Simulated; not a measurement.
# Bi2Te3 (R-3m): relaxation of cell and ions, by script

What cell does Bi2Te3 (R-3m) relax to? The task is a relaxation of cell and ions, for Bi2Te3 (R-3m).

Program: the Python package of the program. Level of theory: DFT PBEsol, plane waves, PAW. These are calculated values, not measurements.

**Measured values to compare with.**

From “Unexplored photoluminescence from bulk and mechanically exfoliated few layers of Bi2Te3”, 2018, pmc:6004008, for a powder of Bi2Te3 at 300 K: lattice constant a 4.3866 ± 0.0002 Å.

“Unusual non saturating Giant Magneto-resistance in single crystalline Bi2Te3 topological insulator”, 2016, arxiv:1611.02859 reports, for a powder of Bi2Te3 at 300 K: lattice constant c 30.4978 ± 0.0013 Å.

The results are compared with them further down.

## (1) Starting point

The structure is trigonal, space group R-3m (No. 166). The conventional cell has a = 4.386 Å, b = 4.386 Å, c = 30.497 Å, α = 90.00°, β = 90.00°, γ = 120.00°. Bi (site symmetry 3m) is surrounded by 6 Te at 3.07 to 3.25 Å. Te (site symmetry -3m) is surrounded by 6 Bi at 3.25 Å. Te (site symmetry 3m) has 3 Bi at 3.07 Å as nearest neighbours.

No structure file is read: the coordinates are typed or built in the script.

## (2) The script

Input file vcrelax.py:

```python
'''Variable-cell relaxation of Bi2Te3.'''

from pathlib import Path

import dft as az
from ase import Atoms
from ase.io import write
from ase.neighborlist import neighbor_list
import matplotlib.pyplot as plt
import numpy as np

def edges_and_angles(cell):
    cell = np.asarray(cell)
    a, b, c = np.linalg.norm(cell, axis=1)
    cosines = cell[1] @ cell[2] / (b * c), cell[0] @ cell[2] / (a * c), cell[0] @ cell[1] / (a * b)
    return (a, b, c, *np.degrees(np.arccos(cosines)))

atoms = Atoms(
    ['Bi', 'Bi', 'Te', 'Te', 'Te'],
    scaled_positions=[
        (0.4, 0.4, 0.4),
        (0.6, 0.6, 0.6),
        (0.0, 0.0, 0.0),
        (0.2095, 0.2095, 0.2095),
        (0.7905, 0.7905, 0.7905),
    ],
    cell=[
        (2.193, 1.26612914, 10.16566667),
        (-2.193, 1.26612914, 10.16566667),
        (0.0, -2.53225828, 10.16566667),
    ],
    pbc=True,
)
system = az.Crystal.from_ase(atoms)

# every cell quantity that the symmetry leaves free
job = (
    system.calculation()
    .functional(az.Functional.PBESOL)
    .kpoints(6, 6, 6)
    .occupations(az.OccupationsMethod.FIXED)
    .scf(tolerance=1e-10)
    .basis(470)
    .relax(force_tolerance=0.03, cell=True)
    .density()
    .potential()
    .electron_localization_function()
    .output_files(volumetric_format='npy')
    .density_of_states(energy_step=0.1, method='smearing', broadening_width=0.2, projected=True)
)
steps = []


def collect(event):
    if event['event'] == 'relax_step':
        steps.append(event['data'])


res = job.session().plan().execute(on_event=collect)
data = res.report
for s in steps:
    flag = '' if s['accepted'] else '  (rejected)'
    print('step %2d  E = %.5f eV  largest force component = %.4f eV/A%s' % (s['step'], s['lagrangian_ev'], s['allowed_force_max_ev_ang'], flag))

first, last = steps[0], steps[-1]
symbols = [site.symbol for site in res.lattice.sites]
print(f'energy gained {first["lagrangian_ev"] - last["lagrangian_ev"]:.4f} eV in {len(steps) - 1} steps')
for label, vectors in (('before', first['cell_ang']), ('after', res.lattice.cell_ang)):
    print(label, 'a b c (A) {:.4f} {:.4f} {:.4f}  angles {:.2f} {:.2f} {:.2f}'.format(*edges_and_angles(vectors)), f' V = {abs(np.linalg.det(vectors)):.3f} A^3')
print('final stress xx yy zz (GPa, compression positive):', np.round(np.diag(data['stress_gpa']), 3) + 0.0)

relaxed = Atoms(symbols, positions=[site.position_ang for site in res.lattice.sites], cell=res.lattice.cell_ang, pbc=True)
write('relaxed.cif', relaxed, format='cif')

print('relaxed fractional positions')
for site in res.lattice.sites:
    print(f'  {site.symbol:2s}', ' '.join(f'{v % 1:8.5f}' for v in np.round(site.position_frac, 5)))

final = Atoms(symbols, positions=last['positions_ang'], cell=res.lattice.cell_ang, pbc=True)
i, j, d = neighbor_list('ijd', final, 4.5)
print('neighbours within 1.1 times the shortest distance of each atom (A)')
for atom in range(len(final)):
    near = [m for m in np.argsort(d) if i[m] == atom]
    shell = [m for m in near if d[m] < 1.1 * d[near[0]]]
    print(f'{symbols[atom]}{atom} ({len(shell)}):', ', '.join(f'{symbols[j[m]]} {d[m]:.3f}' for m in shell))

n_atoms = len(data['lattice']['sites'])
print('F =', round(data['free_energy_ev'], 4), 'eV for', n_atoms, 'atoms')
print('E(sigma -> 0) =', round(data['energy_sigma0_ev'], 4), 'eV, TS =', round(data['entropy_ts_ev'], 5), 'eV')
print('closed by', data['closed_by'], 'after', data['n_iterations'], 'iterations')

folder = Path(res.write_results('fields'))
print('densities in e/A^3, potentials in eV, ELF without unit')
for name in sorted(p.name for p in folder.glob('*.npy')):
    field = np.load(folder / name)
    print(f'{name:16s} {str(field.shape):16s} min {field.min():10.4f}  mean {field.mean():10.4f}  max {field.max():10.4f}')

dos = res.density_of_states()
energy = np.asarray(dos.energies_ev) - dos.fermi_ev
projected = res.projected_density_of_states()
fig, ax = plt.subplots(figsize=(5, 3.4))
for name in sorted({site.species for site in projected.sites}):
    curve = sum(np.sum(part.g_bin_mean_per_ev, axis=0) for site in projected.sites if site.species == name for shell in site.shells for part in shell.curves)
    ax.plot(energy, curve, label=name)
    window = (energy > -4) & (energy <= 0)
    print(f'{name}: {curve[window].sum() * (energy[1] - energy[0]):.3f} projected states in the 4 eV under E_F')
ax.set(xlim=(-8, 6), xlabel='E - E_F (eV)', ylabel='states/eV')
ax.legend()
fig.savefig('pdos.png', dpi=100)
```

## (3) The run

The run is started by

```
$ python vcrelax.py
```

What it wrote:

```text
step  1  E = -45189.65709 eV  largest force component = 0.1100 eV/A
step  2  E = -45189.65826 eV  largest force component = 0.1178 eV/A
step  3  E = -45189.66175 eV  largest force component = 0.0010 eV/A
step  4  E = -45189.66164 eV  largest force component = 0.0010 eV/A
energy gained 0.0045 eV in 3 steps
before a b c (A) 10.4763 10.4763 10.4763  angles 24.17 24.17 24.17  V = 169.357 A^3
after a b c (A) 10.4161 10.4161 10.4161  angles 24.27 24.27 24.27  V = 167.881 A^3
final stress xx yy zz (GPa, compression positive): [-0.01  -0.01  -0.021]
relaxed fractional positions
  Bi  0.39982  0.39982  0.39982
  Bi  0.60018  0.60018  0.60018
  Te  0.00000  0.00000  0.00000
  Te  0.20992  0.20992  0.20992
  Te  0.79008  0.79008  0.79008
neighbours within 1.1 times the shortest distance of each atom (A)
Bi0 (6): Te 3.062, Te 3.062, Te 3.062, Te 3.234, Te 3.234, Te 3.234
Bi1 (6): Te 3.062, Te 3.062, Te 3.062, Te 3.234, Te 3.234, Te 3.234
Te2 (6): Bi 3.234, Bi 3.234, Bi 3.234, Bi 3.234, Bi 3.234, Bi 3.234
Te3 (3): Bi 3.062, Bi 3.062, Bi 3.062
Te4 (3): Bi 3.062, Bi 3.062, Bi 3.062
F = -45189.6616 eV for 5 atoms
E(sigma -> 0) = -45189.6616 eV, TS = 0.0 eV
closed by deck_thresholds after 4 iterations
densities in e/A^3, potentials in eV, ELF without unit
elf.npy          (32, 75, 32)     min     0.0046  mean     0.3130  max     1.0000
rho.npy          (32, 75, 32)     min     0.0125  mean     0.4646  max    17.5377
v_es.npy         (32, 75, 32)     min   -95.7360  mean     6.6486  max   107.9884
v_tot.npy        (32, 75, 32)     min  -120.9889  mean    -2.8629  max    85.6373
Bi: 4.013 projected states in the 4 eV under E_F
Te: 10.957 projected states in the 4 eV under E_F
```

Run time: 90 s. Hardware: 1 thread of Arm Neoverse V1, shared host; peak memory 0.72 GiB.

relaxed.cif, as written:

```cif
data_image0
_chemical_formula_structural       Bi2Te3
_chemical_formula_sum              "Bi2 Te3"
_cell_length_a       10.416120473315871
_cell_length_b       10.416120473315871
_cell_length_c       10.416120473315871
_cell_angle_alpha    24.27434380485741
_cell_angle_beta     24.27434380485741
_cell_angle_gamma    24.274343804857395

_space_group_name_H-M_alt    "P 1"
_space_group_IT_number       1

loop_
  _space_group_symop_operation_xyz
  'x, y, z'

loop_
  _atom_site_type_symbol
  _atom_site_label
  _atom_site_symmetry_multiplicity
  _atom_site_fract_x
  _atom_site_fract_y
  _atom_site_fract_z
  _atom_site_occupancy
  Bi  Bi1       1.0  0.3998165083026475  0.3998165083026473  0.3998165083026474  1.0000
  Bi  Bi2       1.0  0.6001834916973525  0.6001834916973523  0.6001834916973526  1.0000
  Te  Te1       1.0  2.2752709780083177e-20  2.275270978008312e-20  2.2752709780083162e-20  1.0000
  Te  Te2       1.0  0.20991717407848937  0.20991717407848928  0.20991717407848934  1.0000
  Te  Te3       1.0  0.7900828259215108  0.7900828259215106  0.7900828259215105  1.0000
```

## (4) The run's own record

From the engine's report, whether the script printed it or not:

| item | value |
| --- | --- |
| SCF cycles in all | 31 |
| k-points solved | 32 |
| plane waves | 3917 |
| bands | 47 |
| valence electrons | 78 |
| free energy (eV) | -45189.66164 |
| Fermi level (eV) | 9.280 |
| lowest empty less highest filled level on the mesh, by band count (eV) | 0.220 |
| pressure (GPa; positive when compressed) | -0.01 |

## (5) How the relaxation went

Relaxation path:

| step | E - E(step 1) (eV/cell) | largest force component (eV/Å) | pressure (GPa) | volume (Å³) |
| --- | --- | --- | --- | --- |
| 1 | 0.0000 | 0.1100 | -0.60 | 169.36 |
| 2 | -0.0012 | 0.1178 | 0.56 | 166.53 |
| 3 | -0.0047 | 0.0010 | -0.01 | 167.88 |
| 4 | -0.0045 | 0.0010 | -0.01 | 167.88 |

Step 1 is the start. Step 4 repeats the geometry before it on a plane-wave basis chosen anew for that cell, so its energy need not be comparable with the rows above.

Lengths and angles in the start's conventional setting:

|  | before | after | change |
| --- | --- | --- | --- |
| a (Å) | 4.386 | 4.380 | -0.1 % |
| b (Å) | 4.386 | 4.380 | -0.1 % |
| c (Å) | 30.497 | 30.313 | -0.6 % |
| volume (Å³/atom) | 33.87 | 33.58 | -0.9 % |
| shortest distance (Å) | 3.074 | 3.062 | -0.4 % |
| space group (0.01 Å) | R-3m | R-3m | same |

Forces and stress were held to the start's 12 operations: a distortion of lower symmetry was not tested.

## (6) The density of states that the run wrote

From dos.tsv among the run's results, states per cell in windows of 2 eV from the Fermi level (on a coarse mesh the curve is spiky, and it ends where the bands solved end):

| from | to | states |
| --- | --- | --- |
| -10 | -8 | 2.51 |
| -8 | -6 | 0.03 |
| -6 | -4 | 2.86 |
| -4 | -2 | 8.49 |
| -2 | 0 | 6.64 |
| 0 | 2 | 5.08 |
| 2 | 4 | 6.89 |
| 4 | 6 | 4.01 |

## (7) Fields in real space

Axes a, b and c in the maps are those of this run's conventional cell (a, b, c = 4.380, 4.380, 30.313 Å).

Density in a lattice plane of the grid's cell (edges 4.38 and 30.31 Å, at 0.000 of the third edge), which holds Bi and Te.

Values in e/Å³, 12 rows by 6 columns:
```
 0.03  0.05  0.16  0.28  0.16  0.05
 0.25  0.15  0.07  0.06  0.07  0.15
 0.32  0.22  0.16  0.18  0.16  0.22
 0.04  0.06  0.17  0.29  0.17  0.06
 4.78  1.19  0.16  0.10  0.16  1.19
 0.01  0.02  0.06  0.10  0.06  0.02
 4.78  1.19  0.16  0.10  0.16  1.19
 0.04  0.06  0.17  0.29  0.17  0.06
 0.32  0.22  0.16  0.18  0.16  0.22
 0.25  0.15  0.07  0.06  0.07  0.15
 0.03  0.05  0.16  0.28  0.16  0.05
17.53  2.14  0.18  0.05  0.18  2.14
```
Columns run along the first of these edges and rows up along the second, over one cell in 6 and 12 even steps from the bottom left corner. Atoms in the plane (fractional): Bi at (1.00, 0.40), Bi at (0.00, 0.60), Te at (0.00, 0.00), Te at (1.00, 0.21), Te at (1.00, 0.79).

ELF in the same plane.

Ten even steps from '0' (0.01) to '9' (0.65):
```
753535
016961
314941
068086
884448
004540
327972
654146
238983
001210
238983
664145
327972
004540
884448
068086
314941
016961
753535
558085
```
Columns run along the first of these edges and rows up along the second, over one cell in 6 and 20 even steps from the bottom left corner. Atoms in the plane (fractional): Bi at (1.00, 0.40), Bi at (0.00, 0.60), Te at (0.00, 0.00), Te at (1.00, 0.21), Te at (1.00, 0.79).

Both are smooth fields of the valence electrons: close to the nuclei they are not physical.

Outside the cores ELF peaks at 0.69 beside Te, off the lines to its neighbours, 1.3 Å from Te; 0.66 on the Te–Bi line, 1.3 Å from Te.

## (8) Summary of results

```
                                         quantity                                                                        value
                                      free energy                                          -45189.6616 eV (-9037.9323 eV/atom)
                          moves of the relaxation                                                                            2
energy gained (ahead of the last change of basis)                                                                 0.9 meV/atom
                     last largest force component                                                                  0.0010 eV/Å
                        relaxed conventional cell  a = 4.380 Å, b = 4.380 Å, c = 30.313 Å, α = 90.00°, β = 90.00°, γ = 120.00°
                           space group at the end                                                                         R-3m
                    highest ELF outside the cores                             0.69, beside Te, off the lines to its neighbours
```

**Reading.** Against the measured lattice constant a of Bi2Te3, 4.3866 Å (300 K; powder; “Unexplored photoluminescence from bulk and mechanically exfoliated few layers of Bi2Te3”, 2018, pmc:6004008), the calculated 4.380 Å is off by -0.1 %. Measured lattice constant c of Bi2Te3: 30.4978 Å (300 K; powder; “Unusual non saturating Giant Magneto-resistance in single crystalline Bi2Te3 topological insulator”, 2016, arxiv:1611.02859). This calculation gives 30.313 Å (-0.6 %). 2 values of this kind are on record (30.497 to 30.4978 Å); this one was drawn at random among those near their median, those with a stated uncertainty first. That is the cell relaxed with PBEsol, without thermal expansion or zero-point motion. The volume shrank by 0.9 % over 2 moves, and the space group stayed R-3m. Projections exist only for the shells that the potentials hold, some of them semicore, and samples at single energies can miss narrow peaks. Energies along a relaxation are free energies. Rows at an unchanged volume are solved on a plane-wave basis chosen afresh for that cell, so the energy jumps there and such rows are no steps of the walk. Edges and angles that the script prints are those of the cell as typed, here a primitive one. The crystal has a gap of about 0.22 eV on the mesh; any density of states at or just above the Fermi level is the tail of the broadening. Spin-orbit coupling, which matters for elements this heavy, is left out. Grid values close to the nuclei reflect the PAW or pseudopotential construction, not the all-electron fields. The computed bands are complete only to about 4.3 eV above the Fermi level; beyond that the density of states is undercounted.
